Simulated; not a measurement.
**CH₈F₂Si (built from SMILES C[SiH3].F.F): search for a transition state**

Is there a first-order saddle for this ligand exchange through a proton shuttle, which should form Si1–F7, H6–F9, H2–H8 and break Si1–H2, H6–F7, H8–F9, and which two structures does it connect?

The runs use an electronic-structure code, Gaussian basis; PBE0-D4, def2-SVP first, then def2-TZVP.

190 further runs of the same task are left out: 190 set aside as unsound or not needed.

### Step 1. The system as given

The guess: 12 atoms, charge 0, spin multiplicity 1.

Atoms are counted from 1 here; the program's logs count them from 0.

Bond lengths: Si1–H3 1.481 Å, Si1–H4 1.448 Å, Si1–C5 1.888 Å, C5–H10 1.086 Å, C5–H11 1.085 Å, C5–H12 1.087 Å, H6–F7 1.081 Å. Angles: H3–Si1–H4 108.3°, H3–Si1–C5 107.3°, H4–Si1–C5 123.6°, Si1–C5–H10 109.8°, Si1–C5–H11 111.9°, Si1–C5–H12 111.5°, H10–C5–H11 108.1°, H10–C5–H12 107.5°, H11–C5–H12 107.8°.

Coordinates:

```xyz
12

Si   -0.6911   -0.6901   -0.3235
H     0.6351   -1.1352    0.7825
H    -0.6033   -2.0059   -0.9969
H    -1.9811   -0.5981    0.3282
C    -0.0364    0.6033   -1.5330
H     0.3700    0.8003    1.9120
F    -0.4538    0.9801    1.2362
H     1.1621   -0.8158    1.5247
F     1.3085    0.2663    2.4413
H    -0.5140    0.4778   -2.5007
H    -0.2317    1.6135   -1.1894
H     1.0358    0.5038   -1.6815
```

Distances that are to change: Si1–F7 2.30 Å, H6–F9 1.20 Å, H2–H8 0.96 Å, Si1–H2 1.78 Å, H6–F7 1.08 Å, H8–F9 1.43 Å.

### Step 2. Constrained relaxation of the guess

The input, hold/in.yaml:

```yaml
crystal:
  periodic: [false, false, false]
  atoms:
    - {symbol: Si, position_ang: [-0.691100, -0.690100, -0.323500]}
    - {symbol: H, position_ang: [0.635100, -1.135200, 0.782500]}
    - {symbol: H, position_ang: [-0.603300, -2.005900, -0.996900]}
    - {symbol: H, position_ang: [-1.981100, -0.598100, 0.328200]}
    - {symbol: C, position_ang: [-0.036400, 0.603300, -1.533000]}
    - {symbol: H, position_ang: [0.370000, 0.800300, 1.912000]}
    - {symbol: F, position_ang: [-0.453800, 0.980100, 1.236200]}
    - {symbol: H, position_ang: [1.162100, -0.815800, 1.524700]}
    - {symbol: F, position_ang: [1.308500, 0.266300, 2.441300]}
    - {symbol: H, position_ang: [-0.514000, 0.477800, -2.500700]}
    - {symbol: H, position_ang: [-0.231700, 1.613500, -1.189400]}
    - {symbol: H, position_ang: [1.035800, 0.503800, -1.681500]}
basis:
  gaussian: {orbitals: def2-SVP}
hamiltonian: {xc: pbe0, dispersion: d4}
relax: {f_tol: 0.04, max_steps: 150, escape_saddle: false, constraints: [{distance: [0, 6]}, {distance: [5, 8]}, {distance: [1, 7]}, {distance: [0, 1]}, {distance: [5, 6]}, {distance: [7, 8]}]}
```

The run is started by

```console
> dft run in.yaml --threads 4 --pin off --events-out ev --progress --plain --max-ram 9574MiB
```

Output:

```text
Functional definition: PBE0
  name "PBE0"
  cite "Adamo & Barone, J. Chem. Phys. 110, 6158 (1999) doi:10.1063/1.478522"
  cite "Perdew, Burke & Ernzerhof, Phys. Rev. Lett. 77, 3865 (1996) doi:10.1103/PhysRevLett.77.3865"
  parent pbe
  parameter a = 0.25
  parameter kappa = 0.804
  parameter beta = 0.06672455060314922
  exchange = (1 - a)*pbe_x(kappa = kappa, mu = beta*pi^2/3) + a*exact_x
  correlation = pbe_c(beta = beta)
1062 factors; integrals over basis functions are off by at most 4.3e-4 eV
mean field evaluation 1: about -14453.8138 eV, gradient 5.4e1 eV
mean field evaluation 2: about -14449.0392 eV, gradient 7.3e1 eV
mean field evaluation 4: about -14459.5133 eV, gradient 3.0e0 eV
mean field evaluation 8: about -14459.5415 eV, gradient 2.6e-2 eV
mean field -14459.54150451 eV, -531.3783492614 hartree, gradient 1.0e-5 eV, S^2 0.000000; 0 other end points of the search recorded, 0 dependent functions left out
the calculation of the forces begins
reference -14459.54153072 eV, -531.3783502248 hartree; 23, 23 occupied and 77, 77 virtual orbitals, 1062 factors
relax step   1: F+E_penalty+E_count = -14459.69702979 eV  Δ(F+E_penalty+E_count) = +0.000e0 eV  max|allowed force component| = 9.170e-1 eV/Å  Δτ_max = 0.0000 Å  (25 SCF iters, accepted)
  distance Si 0 - F 6 held at 2.297508 Å   reaction = +7.1124e-1 eV/Å
  distance H 5 - F 8 held at 1.202538 Å   reaction = -1.0791e-1 eV/Å
  distance H 1 - H 7 held at 0.964679 Å   reaction = +6.9092e-1 eV/Å
  distance Si 0 - H 1 held at 1.783299 Å   reaction = +7.9076e-1 eV/Å
  distance H 5 - F 6 held at 1.080592 Å   reaction = +1.8613e-1 eV/Å
  distance H 7 - F 8 held at 1.425668 Å   reaction = +1.9754e0 eV/Å
these checks for a lower state are left out or cut short: starts, cluster_reference, orbital_swaps, neighbouring_geometries, increment
1062 factors; integrals over basis functions are off by at most 6.4e-4 eV
mean field evaluation 16: about -14459.6488 eV, gradient 6.2e0 eV
mean field -14459.77270945 eV, -531.3868458863 hartree, gradient 2.4e-5 eV, S^2 0.000000; 0 other end points of the search recorded, 0 dependent functions left out
the calculation of the forces begins
reference -14459.77273548 eV, -531.3868468430 hartree; 23, 23 occupied and 77, 77 virtual orbitals, 1062 factors
relax step   2: F+E_penalty+E_count = -14459.92988234 eV  Δ(F+E_penalty+E_count) = -2.329e-1 eV  max|allowed force component| = 3.543e-1 eV/Å  Δτ_max = 0.1738 Å  (27 SCF iters, accepted)
  distance Si 0 - F 6 held at 2.297508 Å   reaction = +6.9982e-1 eV/Å
  distance H 5 - F 8 held at 1.202538 Å   reaction = +1.7321e-1 eV/Å
  distance H 1 - H 7 held at 0.964679 Å   reaction = +8.0617e-1 eV/Å
  distance Si 0 - H 1 held at 1.783299 Å   reaction = +5.2016e-1 eV/Å
  distance H 5 - F 6 held at 1.080592 Å   reaction = +1.2354e-1 eV/Å
  distance H 7 - F 8 held at 1.425668 Å   reaction = +1.8452e0 eV/Å
these checks for a lower state are left out or cut short: starts, cluster_reference, orbital_swaps, neighbouring_geometries, increment
1062 factors; integrals over basis functions are off by at most 1.0e-3 eV
mean field -14459.80644370 eV, -531.3880855971 hartree, gradient 1.7e-5 eV, S^2 0.000000; 0 other end points of the search recorded, 0 dependent functions left out
the calculation of the forces begins
reference -14459.80646941 eV, -531.3880865421 hartree; 23, 23 occupied and 77, 77 virtual orbitals, 1062 factors
relax step   3: F+E_penalty+E_count = -14459.96603420 eV  Δ(F+E_penalty+E_count) = -3.615e-2 eV  max|allowed force component| = 1.568e-1 eV/Å  Δτ_max = 0.1743 Å  (27 SCF iters, accepted)
  distance Si 0 - F 6 held at 2.297508 Å   reaction = +5.2590e-1 eV/Å
  distance H 5 - F 8 held at 1.202538 Å   reaction = +2.8207e-1 eV/Å
  distance H 1 - H 7 held at 0.964679 Å   reaction = +9.9957e-1 eV/Å
  distance Si 0 - H 1 held at 1.783299 Å   reaction = +7.4420e-1 eV/Å
  distance H 5 - F 6 held at 1.080592 Å   reaction = +9.1752e-2 eV/Å
  distance H 7 - F 8 held at 1.425668 Å   reaction = +1.7610e0 eV/Å
these checks for a lower state are left out or cut short: starts, cluster_reference, orbital_swaps, neighbouring_geometries, increment
1062 factors; integrals over basis functions are off by at most 9.2e-4 eV
mean field evaluation 32: about -14459.8146 eV, gradient 9.5e-2 eV
mean field -14459.81465254 eV, -531.3883872665 hartree, gradient 8.9e-6 eV, S^2 0.000000; 0 other end points of the search recorded, 0 dependent functions left out
the calculation of the forces begins
reference -14459.81467826 eV, -531.3883882117 hartree; 23, 23 occupied and 77, 77 virtual orbitals, 1062 factors
relax step   4: F+E_penalty+E_count = -14459.97407873 eV  Δ(F+E_penalty+E_count) = -8.045e-3 eV  max|allowed force component| = 6.503e-2 eV/Å  Δτ_max = 0.0363 Å  (27 SCF iters, accepted)
  distance Si 0 - F 6 held at 2.297508 Å   reaction = +4.5521e-1 eV/Å
  distance H 5 - F 8 held at 1.202538 Å   reaction = +2.5799e-1 eV/Å
  distance H 1 - H 7 held at 0.964679 Å   reaction = +9.9103e-1 eV/Å
  distance Si 0 - H 1 held at 1.783299 Å   reaction = +7.9750e-1 eV/Å
  distance H 5 - F 6 held at 1.080592 Å   reaction = +6.4436e-2 eV/Å
  distance H 7 - F 8 held at 1.425668 Å   reaction = +1.7464e0 eV/Å
these checks for a lower state are left out or cut short: starts, cluster_reference, orbital_swaps, neighbouring_geometries, increment
1062 factors; integrals over basis functions are off by at most 9.1e-4 eV
mean field -14459.82188999 eV, -531.3886532380 hartree, gradient 7.8e-6 eV, S^2 0.000000; 0 other end points of the search recorded, 0 dependent functions left out
the calculation of the forces begins
reference -14459.82191554 eV, -531.3886541768 hartree; 23, 23 occupied and 77, 77 virtual orbitals, 1062 factors
relax step   5: F+E_penalty+E_count = -14459.98170403 eV  Δ(F+E_penalty+E_count) = -7.625e-3 eV  max|allowed force component| = 7.717e-2 eV/Å  Δτ_max = 0.0885 Å  (28 SCF iters, accepted)
  distance Si 0 - F 6 held at 2.297508 Å   reaction = +4.6231e-1 eV/Å
  distance H 5 - F 8 held at 1.202538 Å   reaction = +2.2619e-1 eV/Å
  distance H 1 - H 7 held at 0.964679 Å   reaction = +9.6237e-1 eV/Å
  distance Si 0 - H 1 held at 1.783299 Å   reaction = +8.0523e-1 eV/Å
  distance H 5 - F 6 held at 1.080592 Å   reaction = +5.9732e-2 eV/Å
  distance H 7 - F 8 held at 1.425668 Å   reaction = +1.7505e0 eV/Å
these checks for a lower state are left out or cut short: starts, cluster_reference, orbital_swaps, neighbouring_geometries, increment
1062 factors; integrals over basis functions are off by at most 9.0e-4 eV
mean field -14459.83656946 eV, -531.3891926982 hartree, gradient 1.6e-5 eV, S^2 0.000000; 0 other end points of the search recorded, 0 dependent functions left out
the calculation of the forces begins
reference -14459.83659471 eV, -531.3891936264 hartree; 23, 23 occupied and 77, 77 virtual orbitals, 1062 factors
relax step   6: F+E_penalty+E_count = -14459.99783841 eV  Δ(F+E_penalty+E_count) = -1.613e-2 eV  max|allowed force component| = 1.112e-1 eV/Å  Δτ_max = 0.1996 Å  (29 SCF iters, accepted)
  distance Si 0 - F 6 held at 2.297508 Å   reaction = +4.4438e-1 eV/Å
  distance H 5 - F 8 held at 1.202538 Å   reaction = +1.6595e-1 eV/Å
  distance H 1 - H 7 held at 0.964679 Å   reaction = +9.2618e-1 eV/Å
  distance Si 0 - H 1 held at 1.783299 Å   reaction = +7.8808e-1 eV/Å
  distance H 5 - F 6 held at 1.080592 Å   reaction = +4.9593e-2 eV/Å
  distance H 7 - F 8 held at 1.425668 Å   reaction = +1.7179e0 eV/Å
these checks for a lower state are left out or cut short: starts, cluster_reference, orbital_swaps, neighbouring_geometries, increment
1062 factors; integrals over basis functions are off by at most 9.0e-4 eV
mean field -14459.85425805 eV, -531.3898427419 hartree, gradient 1.0e-5 eV, S^2 0.000000; 0 other end points of the search recorded, 0 dependent functions left out
the calculation of the forces begins
reference -14459.85428333 eV, -531.3898436711 hartree; 23, 23 occupied and 77, 77 virtual orbitals, 1062 factors
relax step   7: F+E_penalty+E_count = -14460.01743220 eV  Δ(F+E_penalty+E_count) = -1.959e-2 eV  max|allowed force component| = 1.754e-1 eV/Å  Δτ_max = 0.1994 Å  (28 SCF iters, accepted)
  distance Si 0 - F 6 held at 2.297508 Å   reaction = +4.2463e-1 eV/Å
  distance H 5 - F 8 held at 1.202538 Å   reaction = +1.0983e-1 eV/Å
  distance H 1 - H 7 held at 0.964679 Å   reaction = +9.0756e-1 eV/Å
  distance Si 0 - H 1 held at 1.783299 Å   reaction = +7.5361e-1 eV/Å
  distance H 5 - F 6 held at 1.080592 Å   reaction = +4.0161e-2 eV/Å
  distance H 7 - F 8 held at 1.425668 Å   reaction = +1.6747e0 eV/Å
these checks for a lower state are left out or cut short: starts, cluster_reference, orbital_swaps, neighbouring_geometries, increment
1062 factors; integrals over basis functions are off by at most 8.9e-4 eV
mean field evaluation 64: about -14459.8705 eV, gradient 1.2e-5 eV
mean field -14459.87053921 eV, -531.3904410638 hartree, gradient 1.2e-5 eV, S^2 0.000000; 0 other end points of the search recorded, 0 dependent functions left out
the calculation of the forces begins
reference -14459.87056447 eV, -531.3904419920 hartree; 23, 23 occupied and 77, 77 virtual orbitals, 1062 factors
relax step   8: F+E_penalty+E_count = -14460.03572351 eV  Δ(F+E_penalty+E_count) = -1.829e-2 eV  max|allowed force component| = 2.993e-1 eV/Å  Δτ_max = 0.1997 Å  (29 SCF iters, accepted)
  distance Si 0 - F 6 held at 2.297508 Å   reaction = +3.7225e-1 eV/Å
  distance H 5 - F 8 held at 1.202538 Å   reaction = +4.2190e-2 eV/Å
  distance H 1 - H 7 held at 0.964679 Å   reaction = +8.8659e-1 eV/Å
  distance Si 0 - H 1 held at 1.783299 Å   reaction = +7.0659e-1 eV/Å
  distance H 5 - F 6 held at 1.080592 Å   reaction = +2.7864e-2 eV/Å
  distance H 7 - F 8 held at 1.425668 Å   reaction = +1.5879e0 eV/Å
these checks for a lower state are left out or cut short: starts, cluster_reference, orbital_swaps, neighbouring_geometries, increment
1063 factors; integrals over basis functions are off by at most 8.8e-4 eV
mean field -14459.88926963 eV, -531.3911293940 hartree, gradient 2.4e-5 eV, S^2 0.000000; 0 other end points of the search recorded, 0 dependent functions left out
the calculation of the forces begins
reference -14459.88929453 eV, -531.3911303091 hartree; 23, 23 occupied and 77, 77 virtual orbitals, 1063 factors
relax step   9: F+E_penalty+E_count = -14460.05661140 eV  Δ(F+E_penalty+E_count) = -2.089e-2 eV  max|allowed force component| = 3.908e-1 eV/Å  Δτ_max = 0.1973 Å  (27 SCF iters, accepted)
  distance Si 0 - F 6 held at 2.297508 Å   reaction = +3.5467e-1 eV/Å
  distance H 5 - F 8 held at 1.202538 Å   reaction = -1.1504e-2 eV/Å
  distance H 1 - H 7 held at 0.964679 Å   reaction = +9.0844e-1 eV/Å
  distance Si 0 - H 1 held at 1.783299 Å   reaction = +6.7116e-1 eV/Å
  distance H 5 - F 6 held at 1.080592 Å   reaction = +4.0518e-2 eV/Å
  distance H 7 - F 8 held at 1.425668 Å   reaction = +1.4899e0 eV/Å
these checks for a lower state are left out or cut short: starts, cluster_reference, orbital_swaps, neighbouring_geometries, increment
1063 factors; integrals over basis functions are off by at most 9.5e-4 eV
mean field -14459.91080365 eV, -531.3919207547 hartree, gradient 1.6e-5 eV, S^2 0.000000; 0 other end points of the search recorded, 0 dependent functions left out
the calculation of the forces begins
reference -14459.91082813 eV, -531.3919216541 hartree; 23, 23 occupied and 77, 77 virtual orbitals, 1063 factors
relax step  10: F+E_penalty+E_count = -14460.07925339 eV  Δ(F+E_penalty+E_count) = -2.264e-2 eV  max|allowed force component| = 1.642e-1 eV/Å  Δτ_max = 0.1993 Å  (27 SCF iters, accepted)
  distance Si 0 - F 6 held at 2.297508 Å   reaction = +4.2752e-1 eV/Å
  distance H 5 - F 8 held at 1.202538 Å   reaction = -1.5250e-2 eV/Å
  distance H 1 - H 7 held at 0.964679 Å   reaction = +9.7751e-1 eV/Å
  distance Si 0 - H 1 held at 1.783299 Å   reaction = +6.8988e-1 eV/Å
  distance H 5 - F 6 held at 1.080592 Å   reaction = +1.2187e-1 eV/Å
  distance H 7 - F 8 held at 1.425668 Å   reaction = +1.4710e0 eV/Å
these checks for a lower state are left out or cut short: starts, cluster_reference, orbital_swaps, neighbouring_geometries, increment
1063 factors; integrals over basis functions are off by at most 9.4e-4 eV
mean field -14459.91453905 eV, -531.3920580280 hartree, gradient 2.1e-5 eV, S^2 0.000000; 0 other end points of the search recorded, 0 dependent functions left out
the calculation of the forces begins
reference -14459.91456363 eV, -531.3920589314 hartree; 23, 23 occupied and 77, 77 virtual orbitals, 1063 factors
relax step  11: F+E_penalty+E_count = -14460.08269813 eV  Δ(F+E_penalty+E_count) = -3.445e-3 eV  max|allowed force component| = 1.422e-1 eV/Å  Δτ_max = 0.2000 Å  (27 SCF iters, accepted)
  distance Si 0 - F 6 held at 2.297508 Å   reaction = +3.8017e-1 eV/Å
  distance H 5 - F 8 held at 1.202538 Å   reaction = -2.2694e-2 eV/Å
  distance H 1 - H 7 held at 0.964679 Å   reaction = +9.7487e-1 eV/Å
  distance Si 0 - H 1 held at 1.783299 Å   reaction = +7.6133e-1 eV/Å
  distance H 5 - F 6 held at 1.080592 Å   reaction = +9.1337e-2 eV/Å
  distance H 7 - F 8 held at 1.425668 Å   reaction = +1.4292e0 eV/Å
these checks for a lower state are left out or cut short: starts, cluster_reference, orbital_swaps, neighbouring_geometries, increment
1063 factors; integrals over basis functions are off by at most 9.2e-4 eV
mean field -14459.92083185 eV, -531.3922892841 hartree, gradient 1.3e-5 eV, S^2 0.000000; 0 other end points of the search recorded, 0 dependent functions left out
the calculation of the forces begins
reference -14459.92085641 eV, -531.3922901865 hartree; 23, 23 occupied and 77, 77 virtual orbitals, 1063 factors
relax step  12: F+E_penalty+E_count = -14460.08883179 eV  Δ(F+E_penalty+E_count) = -6.134e-3 eV  max|allowed force component| = 1.051e-1 eV/Å  Δτ_max = 0.0441 Å  (27 SCF iters, accepted)
  distance Si 0 - F 6 held at 2.297508 Å   reaction = +4.3500e-1 eV/Å
  distance H 5 - F 8 held at 1.202538 Å   reaction = -2.2347e-2 eV/Å
  distance H 1 - H 7 held at 0.964679 Å   reaction = +9.6379e-1 eV/Å
  distance Si 0 - H 1 held at 1.783299 Å   reaction = +6.7603e-1 eV/Å
  distance H 5 - F 6 held at 1.080592 Å   reaction = +1.4180e-1 eV/Å
  distance H 7 - F 8 held at 1.425668 Å   reaction = +1.4558e0 eV/Å
these checks for a lower state are left out or cut short: starts, cluster_reference, orbital_swaps, neighbouring_geometries, increment
1063 factors; integrals over basis functions are off by at most 9.4e-4 eV
mean field evaluation 96: about -14459.9213 eV, gradient 6.4e-4 eV
mean field -14459.92130888 eV, -531.3923068146 hartree, gradient 2.5e-5 eV, S^2 0.000000; 0 other end points of the search recorded, 0 dependent functions left out
the calculation of the forces begins
reference -14459.92133343 eV, -531.3923077168 hartree; 23, 23 occupied and 77, 77 virtual orbitals, 1063 factors
relax step  13: F+E_penalty+E_count = -14460.08939896 eV  Δ(F+E_penalty+E_count) = -5.672e-4 eV  max|allowed force component| = 1.998e-2 eV/Å  Δτ_max = 0.0084 Å  (23 SCF iters, accepted)
  distance Si 0 - F 6 held at 2.297508 Å   reaction = +4.0584e-1 eV/Å
  distance H 5 - F 8 held at 1.202538 Å   reaction = -2.0900e-2 eV/Å
  distance H 1 - H 7 held at 0.964679 Å   reaction = +9.6757e-1 eV/Å
  distance Si 0 - H 1 held at 1.783299 Å   reaction = +7.0092e-1 eV/Å
  distance H 5 - F 6 held at 1.080592 Å   reaction = +1.2770e-1 eV/Å
  distance H 7 - F 8 held at 1.425668 Å   reaction = +1.4454e0 eV/Å
1063 factors; integrals over basis functions are off by at most 9.4e-4 eV
mean field -14459.92130888 eV, -531.3923068146 hartree, gradient 2.5e-5 eV, S^2 0.000000; 1 other end points of the search recorded, 0 dependent functions left out
the calculation of the forces begins
reference -14459.92133343 eV, -531.3923077168 hartree; 23, 23 occupied and 77, 77 virtual orbitals, 1063 factors
Total energy: -14460.08942351 eV, -531.3984849135 hartree
Atom 0 at    -0.737720    -0.699485    -0.229098 Å, force     0.467335    -0.026380     0.733793 eV/Å
Atom 1 at     0.320816    -1.496553     0.964360 Å, force     0.150983     1.079100    -0.321272 eV/Å
Atom 2 at    -0.596710    -2.010369    -0.948216 Å, force    -0.000644     0.005691     0.011628 eV/Å
Atom 3 at    -2.108124    -0.666335     0.326778 Å, force    -0.007948     0.001209     0.012079 eV/Å
Atom 4 at     0.034920     0.638238    -1.258212 Å, force    -0.013365     0.010577     0.002099 eV/Å
Atom 5 at     0.512775     0.863279     1.513767 Å, force    -0.146392     0.021829    -0.020087 eV/Å
Atom 6 at    -0.557865     0.928025     1.382549 Å, force     0.093344    -0.307018    -0.275419 eV/Å
Atom 7 at     0.889854    -0.731633     1.111666 Å, force     0.182138     0.412705     0.198820 eV/Å
Atom 8 at     1.634618     0.433903     1.457183 Å, force    -0.739140    -1.191701    -0.349576 eV/Å
Atom 9 at     0.089694     0.353732    -2.318339 Å, force    -0.000189    -0.006127     0.003338 eV/Å
Atom 10 at    -0.530965     1.570866    -1.132201 Å, force     0.002422    -0.002019     0.002072 eV/Å
Atom 11 at     1.048807     0.816332    -0.870338 Å, force     0.011457     0.002135     0.002525 eV/Å
Dipole moment:    -0.249224    -0.340614    -0.489719 e Å
```

Wall time 19 s (4 threads of Arm Neoverse V1, shared host).

Step by step:

| step | energy from step 1 (eV) | largest force component (eV/Å) |
| --- | --- | --- |
| 1 | 0.0000 | 0.9170 |
| 2 | -0.2329 | 0.3543 |
| 3 | -0.2690 | 0.1568 |
| 4 | -0.2770 | 0.0650 |
| 5 | -0.2847 | 0.0772 |
| 6 | -0.3008 | 0.1112 |
| 7 | -0.3204 | 0.1754 |
| 8 | -0.3387 | 0.2993 |
| 9 | -0.3596 | 0.3908 |
| 10 | -0.3822 | 0.1642 |
| 11 | -0.3857 | 0.1422 |
| 12 | -0.3918 | 0.1051 |
| 13 | -0.3924 | 0.0200 |

Distances of close pairs at the start and the end, largest changes first:

| bond | before (Å) | after (Å) | change (Å) |
| --- | --- | --- | --- |
| Si1–C5 | 1.888 | 1.856 | -0.032 |
| Si1–H4 | 1.448 | 1.479 | +0.031 |
| Si1–H3 | 1.481 | 1.502 | +0.021 |
| C5–H11 | 1.085 | 1.098 | +0.013 |
| C5–H12 | 1.087 | 1.100 | +0.013 |
| C5–H10 | 1.086 | 1.099 | +0.013 |
| H6–F7 | 1.081 | 1.081 | +0.000 |

[end of part 1 of 2]
